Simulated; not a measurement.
Runs of the program on CS2. Symmetry: Cmce, No. 64, orthorhombic system. The conventional cell has a = 7.292 Å, b = 5.989 Å, c = 9.851 Å, α = 90.00°, β = 90.00°, γ = 90.00°. S (site symmetry m) is surrounded by 1 C at 1.56 Å. C (site symmetry 2/m) is surrounded by 2 S at 1.56 Å. The cell comes from a database or a generator and needn't be the stable form of this composition.

```csv
task,level,cell,cutoff (eV),points for each segment of the path,gap on the mesh (eV),pressure (GPa),relaxed volume (Å³/atom),largest force (eV/Å)
band structure,r2SCAN,as given,500,14,(a),-0.7,-,(c)
relaxation of cell and atoms,LDA,relaxed,420,-,2.27,0.0,21.90,-
band structure,PBEsol,as given,420,14,3.41,-0.1,-,(b)
band structure,PBE,as given,420,14,3.41,0.4,-,0.26
band structure,LDA,as given,420,14,3.32,-1.1,-,(d)
relaxation of cell and atoms,PBE,relaxed,420,-,3.41,0.0,36.87,-
```

Alike in all rows: potentials or basis built-in PAW; no spin polarisation; k mesh 6 × 6 × 3; smearing fermi-dirac 0.05 eV.

Problem. Fill in the values left out.

Solution. (a) 3.75; (b) 0.09; (c) 0.21; (d) 0.22.

Caveats: the PAW data sets come from PBE, with cores solved anew for the run's functional, which leaves a small shift of forces and pressure (some runs); odd divisions of the mesh miss points on the zone boundary, where band edges often lie, so the gap on the mesh can be too wide (some runs); the plane-wave basis is chosen anew once the cell has moved, so the energies of steps on either side of that aren't comparable (some runs); the volume moved by over 15 % (some runs).

A k mesh can miss the band edges.

Wall-clock times with 6 atoms in the input: PBEsol band structure, 19 s; PBE band structure, 22 s; PBE cell relaxation, 31 s; LDA band structure, 33 s; r2SCAN band structure, 49 s; LDA cell relaxation, 85 s. They ran on 2 threads of Intel Xeon at 2.7 GHz. Launch command: `dft run input.yaml --threads 2 --pin off --max-ram 5632MiB --backend cpu --events-out ev --progress --plain --runs-dir out`. Each time covers all that its run computed. The hosts were shared, and the program was a development build.
